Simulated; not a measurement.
# C₈H₁₄F₄O₂S: one molecule under many settings

How do the results and run time of C₈H₁₄F₄O₂S respond when the settings are drawn wide?

Program: an electronic-structure code, Gaussian basis. Level of theory: the settings change from run to run. These are calculated values, not measurements.

5 further runs of the same task are left out: 5 that didn't finish. Runs told in other sessions of the task aren't counted.

## 1. The molecule

The geometry comes from an earlier relaxation with r2SCAN-D4/def2-SVP; it is a stationary point, not always the lowest conformer.

SMILES `CCC(CC(F)(F)C(C)(F)F)S(C)(=O)=O`, 29 atoms, charge 0, spin multiplicity 1.

Atoms are counted from 1 here; the program's logs count them from 0.

Bond lengths: C1–C2 1.525 Å, C1–H16 1.102 Å, C1–H17 1.102 Å, C1–H18 1.101 Å, C2–C3 1.534 Å, C2–H19 1.105 Å, C2–H20 1.100 Å, C3–C4 1.528 Å, C3–S12 1.858 Å, C3–H21 1.102 Å, C4–C5 1.512 Å, C4–H22 1.103 Å, C4–H23 1.100 Å, C5–F6 1.366 Å, C5–F7 1.367 Å, C5–C8 1.544 Å, C8–C9 1.500 Å, C8–F10 1.366 Å and more. Angles: C2–C1–H16 111.1°, C2–C1–H17 112.9°, C2–C1–H18 110.3°, H16–C1–H17 107.5°, H16–C1–H18 107.7°, H17–C1–H18 107.1°, C1–C2–C3 112.8°, C1–C2–H19 110.8°, C1–C2–H20 109.8°, C3–C2–H19 108.8°, C3–C2–H20 108.0°, H19–C2–H20 106.3°, C2–C3–C4 111.3°, C2–C3–S12 107.1°, C2–C3–H21 109.2°, C4–C3–S12 111.1°, C4–C3–H21 112.6°, S12–C3–H21 105.2° and more.

## 2. r2SCAN0/def2-mTZVP

This run has unrestricted orbitals, a point charge of 2.00 e beside it.

Input file in.yaml:

```yaml
crystal:
  periodic: [false, false, false]
  atoms:
    - {symbol: C, position_ang: [-1.587924, -2.614201, -0.741122]}
    - {symbol: C, position_ang: [-2.101243, -1.342425, -0.074129]}
    - {symbol: C, position_ang: [-1.038517, -0.238240, 0.000118]}
    - {symbol: C, position_ang: [0.046015, -0.580457, 1.020256]}
    - {symbol: C, position_ang: [1.399891, 0.087547, 0.931877]}
    - {symbol: F, position_ang: [2.232852, -0.545002, 1.811233]}
    - {symbol: F, position_ang: [1.352340, 1.396684, 1.322644]}
    - {symbol: C, position_ang: [2.096121, 0.058607, -0.446124]}
    - {symbol: C, position_ang: [3.556901, 0.400468, -0.421184]}
    - {symbol: F, position_ang: [1.900634, -1.184238, -0.977349]}
    - {symbol: F, position_ang: [1.428861, 0.941105, -1.260307]}
    - {symbol: S, position_ang: [-1.916562, 1.333961, 0.457672]}
    - {symbol: C, position_ang: [-0.989834, 2.672093, -0.295772]}
    - {symbol: O, position_ang: [-1.839730, 1.477923, 1.920697]}
    - {symbol: O, position_ang: [-3.222693, 1.316697, -0.221814]}
    - {symbol: H, position_ang: [-1.228688, -2.409042, -1.762713]}
    - {symbol: H, position_ang: [-0.759566, -3.084087, -0.187192]}
    - {symbol: H, position_ang: [-2.394168, -3.359853, -0.812598]}
    - {symbol: H, position_ang: [-2.467132, -1.554628, 0.946529]}
    - {symbol: H, position_ang: [-2.961923, -0.948097, -0.634541]}
    - {symbol: H, position_ang: [-0.630802, -0.058907, -1.007983]}
    - {symbol: H, position_ang: [-0.335399, -0.379116, 2.035471]}
    - {symbol: H, position_ang: [0.257999, -1.657951, 0.949822]}
    - {symbol: H, position_ang: [3.925739, 0.423840, -1.455766]}
    - {symbol: H, position_ang: [4.107541, -0.353035, 0.154841]}
    - {symbol: H, position_ang: [3.695064, 1.386535, 0.042105]}
    - {symbol: H, position_ang: [0.027472, 2.704254, 0.106565]}
    - {symbol: H, position_ang: [-0.997866, 2.537414, -1.385189]}
    - {symbol: H, position_ang: [-1.555381, 3.572171, -0.016046]}
basis:
  gaussian: {orbitals: def2-mTZVP, point_charges: [{charge: 2.00, position_ang: [7.776, -0.248, -0.990]}]}
magnetization: {spin_polarized: true, initial_magnetization: 0}
hamiltonian: {xc: {name: r2SCAN0}}
scf: {omitted_lower_state_checks: [starts]}
```

Run with:

```
> dft run in.yaml --threads 4 --pin off --events-out ev --progress --plain --max-ram 6963MiB
```

Output:

```text
Functional definition: r2SCAN0
  name "r2SCAN0"
  cite "Bursch, Neugebauer, Ehlert & Grimme, J. Chem. Phys. 156, 134105 (2022) doi:10.1063/5.0086040"
  cite "Furness, Kaplan, Ning, Perdew & Sun, J. Phys. Chem. Lett. 11, 8208 (2020) doi:10.1021/acs.jpclett.0c02405"
  cite "Furness, Kaplan, Ning, Perdew & Sun, J. Phys. Chem. Lett. 11, 9248 (2020) doi:10.1021/acs.jpclett.0c03077"
  parent r2scan
  parameter a = 0.25
  parameter k0 = 0.174
  parameter k1 = 0.065
  parameter a1 = 4.9479
  exchange = (1 - a)*r2scan_x(k0 = k0, k1 = k1, a1 = a1) + a*exact_x
  correlation = r2scan_c
these checks for a lower state are left out or cut short: starts
3193 factors; their error is unknown
mean field evaluation 1: about -34294.3951 eV, gradient 7.2e1 eV
mean field evaluation 2: about -34284.9668 eV, gradient 8.9e1 eV
mean field evaluation 4: about -34313.7625 eV, gradient 3.9e0 eV
mean field evaluation 8: about -34313.8370 eV, gradient 9.3e-2 eV
mean field evaluation 16: about -34313.8405 eV, gradient 3.6e-3 eV
mean field -34313.84047483 eV, -1261.0103786934 hartree, gradient 6.3e-5 eV, S^2 0.000000; 0 other end points of the search recorded, 0 dependent functions left out
reference -34313.84049001 eV, -1261.0103792513 hartree; 65, 65 occupied and 275, 275 virtual orbitals, 3193 factors
Total energy: -34313.84049001 eV, -1261.0103792513 hartree
Checks for a lower state left out: starts
```

Wall time 70 s (4 threads of Arm Neoverse V2, shared host); peak memory 2 GiB.

⟨S²⟩ 0.000.

## 3. r2SCAN0/6-31G

Set apart from the defaults: coordinates scaled by 0.92, finite nuclei, high accuracy, the search for lower states set to light.

Input file in.yaml:

```yaml
crystal:
  periodic: [false, false, false]
  atoms:
    - {symbol: C, position_ang: [-1.460890, -2.405065, -0.681832]}
    - {symbol: C, position_ang: [-1.933143, -1.235031, -0.068198]}
    - {symbol: C, position_ang: [-0.955436, -0.219181, 0.000108]}
    - {symbol: C, position_ang: [0.042334, -0.534021, 0.938635]}
    - {symbol: C, position_ang: [1.287900, 0.080543, 0.857327]}
    - {symbol: F, position_ang: [2.054224, -0.501401, 1.666335]}
    - {symbol: F, position_ang: [1.244153, 1.284949, 1.216832]}
    - {symbol: C, position_ang: [1.928431, 0.053919, -0.410434]}
    - {symbol: C, position_ang: [3.272349, 0.368430, -0.387489]}
    - {symbol: F, position_ang: [1.748583, -1.089499, -0.899161]}
    - {symbol: F, position_ang: [1.314552, 0.865817, -1.159483]}
    - {symbol: S, position_ang: [-1.763237, 1.227244, 0.421058]}
    - {symbol: C, position_ang: [-0.910647, 2.458326, -0.272110]}
    - {symbol: O, position_ang: [-1.692552, 1.359690, 1.767041]}
    - {symbol: O, position_ang: [-2.964877, 1.211361, -0.204069]}
    - {symbol: H, position_ang: [-1.130393, -2.216319, -1.621696]}
    - {symbol: H, position_ang: [-0.698801, -2.837360, -0.172216]}
    - {symbol: H, position_ang: [-2.202634, -3.091065, -0.747590]}
    - {symbol: H, position_ang: [-2.269762, -1.430257, 0.870807]}
    - {symbol: H, position_ang: [-2.724969, -0.872249, -0.583778]}
    - {symbol: H, position_ang: [-0.580338, -0.054194, -0.927345]}
    - {symbol: H, position_ang: [-0.308567, -0.348787, 1.872633]}
    - {symbol: H, position_ang: [0.237359, -1.525315, 0.873836]}
    - {symbol: H, position_ang: [3.611680, 0.389933, -1.339305]}
    - {symbol: H, position_ang: [3.778937, -0.324792, 0.142454]}
    - {symbol: H, position_ang: [3.399459, 1.275612, 0.038737]}
    - {symbol: H, position_ang: [0.025274, 2.487914, 0.098040]}
    - {symbol: H, position_ang: [-0.918037, 2.334421, -1.274374]}
    - {symbol: H, position_ang: [-1.430951, 3.286397, -0.014762]}
basis:
  gaussian: {orbitals: 6-31G, nuclear_model: gaussian}
hamiltonian: {xc: {name: r2SCAN0}}
accuracy: high
scf: {lower_state_search: light}
```

Same command.

Output (excerpt; [...] marks lines left out):

```text
Functional definition: r2SCAN0
  name "r2SCAN0"
  cite "Bursch, Neugebauer, Ehlert & Grimme, J. Chem. Phys. 156, 134105 (2022) doi:10.1063/5.0086040"
  cite "Furness, Kaplan, Ning, Perdew & Sun, J. Phys. Chem. Lett. 11, 8208 (2020) doi:10.1021/acs.jpclett.0c02405"
  cite "Furness, Kaplan, Ning, Perdew & Sun, J. Phys. Chem. Lett. 11, 9248 (2020) doi:10.1021/acs.jpclett.0c03077"
  parent r2scan
[...]
4474 factors; integrals over basis functions are off by at most 5.3e-8 eV
[...]
mean field -34283.33493057 eV, -1259.8893206194 hartree, gradient 4.9e-8 eV, S^2 0.000000; 0 other end points of the search recorded, 0 dependent functions left out
reference -34283.33493116 eV, -1259.8893206409 hartree; 65, 65 occupied and 102, 102 virtual orbitals, 4474 factors
Total energy: -34283.33493116 eV, -1259.8893206409 hartree
```

Run time: 47 s. Hardware: 4 threads of Arm Neoverse V2, shared host; peak memory 1.6 GiB.

## 4. LC-wPBE/def2-SVP

Options: unrestricted orbitals.

Input file in.yaml:

```yaml
crystal:
  periodic: [false, false, false]
  atoms:
    - {symbol: C, position_ang: [-1.587924, -2.614201, -0.741122]}
    - {symbol: C, position_ang: [-2.101243, -1.342425, -0.074129]}
    - {symbol: C, position_ang: [-1.038517, -0.238240, 0.000118]}
    - {symbol: C, position_ang: [0.046015, -0.580457, 1.020256]}
    - {symbol: C, position_ang: [1.399891, 0.087547, 0.931877]}
    - {symbol: F, position_ang: [2.232852, -0.545002, 1.811233]}
    - {symbol: F, position_ang: [1.352340, 1.396684, 1.322644]}
    - {symbol: C, position_ang: [2.096121, 0.058607, -0.446124]}
    - {symbol: C, position_ang: [3.556901, 0.400468, -0.421184]}
    - {symbol: F, position_ang: [1.900634, -1.184238, -0.977349]}
    - {symbol: F, position_ang: [1.428861, 0.941105, -1.260307]}
    - {symbol: S, position_ang: [-1.916562, 1.333961, 0.457672]}
    - {symbol: C, position_ang: [-0.989834, 2.672093, -0.295772]}
    - {symbol: O, position_ang: [-1.839730, 1.477923, 1.920697]}
    - {symbol: O, position_ang: [-3.222693, 1.316697, -0.221814]}
    - {symbol: H, position_ang: [-1.228688, -2.409042, -1.762713]}
    - {symbol: H, position_ang: [-0.759566, -3.084087, -0.187192]}
    - {symbol: H, position_ang: [-2.394168, -3.359853, -0.812598]}
    - {symbol: H, position_ang: [-2.467132, -1.554628, 0.946529]}
    - {symbol: H, position_ang: [-2.961923, -0.948097, -0.634541]}
    - {symbol: H, position_ang: [-0.630802, -0.058907, -1.007983]}
    - {symbol: H, position_ang: [-0.335399, -0.379116, 2.035471]}
    - {symbol: H, position_ang: [0.257999, -1.657951, 0.949822]}
    - {symbol: H, position_ang: [3.925739, 0.423840, -1.455766]}
    - {symbol: H, position_ang: [4.107541, -0.353035, 0.154841]}
    - {symbol: H, position_ang: [3.695064, 1.386535, 0.042105]}
    - {symbol: H, position_ang: [0.027472, 2.704254, 0.106565]}
    - {symbol: H, position_ang: [-0.997866, 2.537414, -1.385189]}
    - {symbol: H, position_ang: [-1.555381, 3.572171, -0.016046]}
basis:
  gaussian: {orbitals: def2-SVP}
magnetization: {spin_polarized: true, initial_magnetization: 0}
hamiltonian: {xc: {name: LC-wPBE}}
```

Launched as before.

Output (excerpt; [...] marks lines left out):

```text
Functional definition: LC-wPBE
  name "LC-wPBE"
  cite "Vydrov & Scuseria, J. Chem. Phys. 125, 234109 (2006) doi:10.1063/1.2409292"
  cite "Heyd & Scuseria, J. Chem. Phys. 120, 7274 (2004) doi:10.1063/1.1668634"
  cite "Ernzerhof & Perdew, J. Chem. Phys. 109, 3313 (1998) doi:10.1063/1.476928"
  cite "Perdew, Burke & Ernzerhof, Phys. Rev. Lett. 77, 3865 (1996) doi:10.1103/PhysRevLett.77.3865"
  parent pbe
[...]
3159 factors; their error is unknown
905 factors; integrals over basis functions are off by at most 1.5e-5 eV
[...]
mean field -34283.22132757 eV, -1259.8851457860 hartree, gradient 3.8e-5 eV, S^2 0.000000; 0 other end points of the search recorded, 0 dependent functions left out
reference -34283.22132757 eV, -1259.8851457863 hartree; 65, 65 occupied and 219, 219 virtual orbitals, 3159 factors
Total energy: -34283.22132757 eV, -1259.8851457863 hartree
```

Wall time 20 s (4 threads of Arm Neoverse V2, shared host); peak memory 1.4 GiB.

⟨S²⟩ 0.000.

## 5. wB97X-V/def2-mTZVPP

Options: coordinates scaled by 1.25.

Input file in.yaml:

```yaml
crystal:
  periodic: [false, false, false]
  atoms:
    - {symbol: C, position_ang: [-1.984905, -3.267752, -0.926403]}
    - {symbol: C, position_ang: [-2.626553, -1.678031, -0.092661]}
    - {symbol: C, position_ang: [-1.298147, -0.297800, 0.000147]}
    - {symbol: C, position_ang: [0.057519, -0.725571, 1.275320]}
    - {symbol: C, position_ang: [1.749864, 0.109434, 1.164846]}
    - {symbol: F, position_ang: [2.791065, -0.681252, 2.264042]}
    - {symbol: F, position_ang: [1.690425, 1.745855, 1.653305]}
    - {symbol: C, position_ang: [2.620151, 0.073259, -0.557655]}
    - {symbol: C, position_ang: [4.446126, 0.500585, -0.526480]}
    - {symbol: F, position_ang: [2.375792, -1.480298, -1.221687]}
    - {symbol: F, position_ang: [1.786076, 1.176382, -1.575384]}
    - {symbol: S, position_ang: [-2.395702, 1.667451, 0.572090]}
    - {symbol: C, position_ang: [-1.237292, 3.340117, -0.369715]}
    - {symbol: O, position_ang: [-2.299663, 1.847404, 2.400871]}
    - {symbol: O, position_ang: [-4.028366, 1.645871, -0.277268]}
    - {symbol: H, position_ang: [-1.535860, -3.011303, -2.203391]}
    - {symbol: H, position_ang: [-0.949458, -3.855109, -0.233990]}
    - {symbol: H, position_ang: [-2.992710, -4.199817, -1.015747]}
    - {symbol: H, position_ang: [-3.083916, -1.943285, 1.183162]}
    - {symbol: H, position_ang: [-3.702403, -1.185121, -0.793176]}
    - {symbol: H, position_ang: [-0.788503, -0.073633, -1.259979]}
    - {symbol: H, position_ang: [-0.419249, -0.473895, 2.544338]}
    - {symbol: H, position_ang: [0.322498, -2.072439, 1.187277]}
    - {symbol: H, position_ang: [4.907173, 0.529800, -1.819708]}
    - {symbol: H, position_ang: [5.134426, -0.441294, 0.193552]}
    - {symbol: H, position_ang: [4.618830, 1.733169, 0.052631]}
    - {symbol: H, position_ang: [0.034340, 3.380318, 0.133206]}
    - {symbol: H, position_ang: [-1.247333, 3.171767, -1.731486]}
    - {symbol: H, position_ang: [-1.944226, 4.465214, -0.020057]}
basis:
  gaussian: {orbitals: def2-mTZVPP}
hamiltonian: {xc: {name: wB97X-V}}
output: {forces: true}
```

Launched as before.

Output (excerpt; [...] marks lines left out):

```text
Functional definition: wB97X-V
  name "wB97X-V"
  cite "Mardirossian & Head-Gordon, Phys. Chem. Chem. Phys. 16, 9904 (2014) doi:10.1039/C3CP54374A"
  cite "Becke, J. Chem. Phys. 107, 8554 (1997) doi:10.1063/1.475007"
  cite "Vydrov & Van Voorhis, J. Chem. Phys. 133, 244103 (2010) doi:10.1063/1.3521275"
[...]
      + integral(e_c_pw_opposite_spin*poly(b97_u_opposite, cos0, cos1)) + vv10(b, c)
3445 factors; their error is unknown
850 factors; integrals over basis functions are off by at most 1.1e-5 eV
[...]
mean field -34289.25577959 eV, -1260.1069078074 hartree, gradient 8.9e-5 eV, S^2 0.000000; 0 other end points of the search recorded, 0 dependent functions left out
[...]
reference -34289.25577683 eV, -1260.1069077063 hartree; 65, 65 occupied and 328, 328 virtual orbitals, 3445 factors
Total energy: -34289.25577683 eV, -1260.1069077063 hartree
[...]
Atom 19 at    -3.702403    -1.185121    -0.793176 Å, force     3.942911    -1.514374     2.363311 eV/Å
Atom 20 at    -0.788503    -0.073633    -1.259979 Å, force    -1.658711    -0.570029     4.411925 eV/Å
Atom 21 at    -0.419249    -0.473895     2.544338 Å, force     1.724457    -0.585733    -4.509671 eV/Å
Atom 22 at     0.322498    -2.072439     1.187277 Å, force    -0.774794     4.754111     0.066126 eV/Å
Atom 23 at     4.907173     0.529800    -1.819708 Å, force    -1.874438    -0.168784     4.531078 eV/Å
Atom 24 at     5.134426    -0.441294     0.193552 Å, force    -2.772813     3.178661    -2.498154 eV/Å
Atom 25 at     4.618830     1.733169     0.052631 Å, force    -0.981955    -4.356651    -2.002500 eV/Å
Atom 26 at     0.034340     3.380318     0.133206 Å, force    -4.543813    -0.484182    -1.579372 eV/Å
Atom 27 at    -1.247333     3.171767    -1.731486 Å, force    -0.118489     0.306984     4.857927 eV/Å
Atom 28 at    -1.944226     4.465214    -0.020057 Å, force     2.337395    -4.144062    -1.111077 eV/Å
Dipole moment:     1.139245    -0.466641    -0.757001 e Å
```

Wall time 62 s (4 threads of Arm Neoverse V2, shared host); peak memory 2.2 GiB.

Largest force 6.689 eV/Å, dipole 6.94 D.

## 6. The runs in one table

| level | charge | multiplicity | geometry | functions | energy (eV) | time |
| --- | --- | --- | --- | --- | --- | --- |
| r2SCAN0/def2-mTZVP | 0 | 1 | relaxed, point charge | 340 | -34313.840 | 70 s |
| r2SCAN0/6-31G | 0 | 1 | scaled | 167 | -34283.335 | 47 s |
| LC-wPBE/def2-SVP | 0 | 1 | relaxed | 284 | -34283.221 | 20 s |
| wB97X-V/def2-mTZVPP | 0 | 1 | scaled | 393 | -34289.256 | 62 s |

## 7. Outcome

| quantity | value |
| --- | --- |
| runs | 4 |
| quickest | LC-wPBE/def2-SVP, 20 s |
| slowest | r2SCAN0/def2-mTZVP, 70 s |

**Reading.** The runs differ in state or geometry as well as level, so their energies can't be set against each other. Run time spans a factor of 4, from LC-wPBE/def2-SVP to r2SCAN0/def2-mTZVP. The jobs differ in tasks and options as well as level.
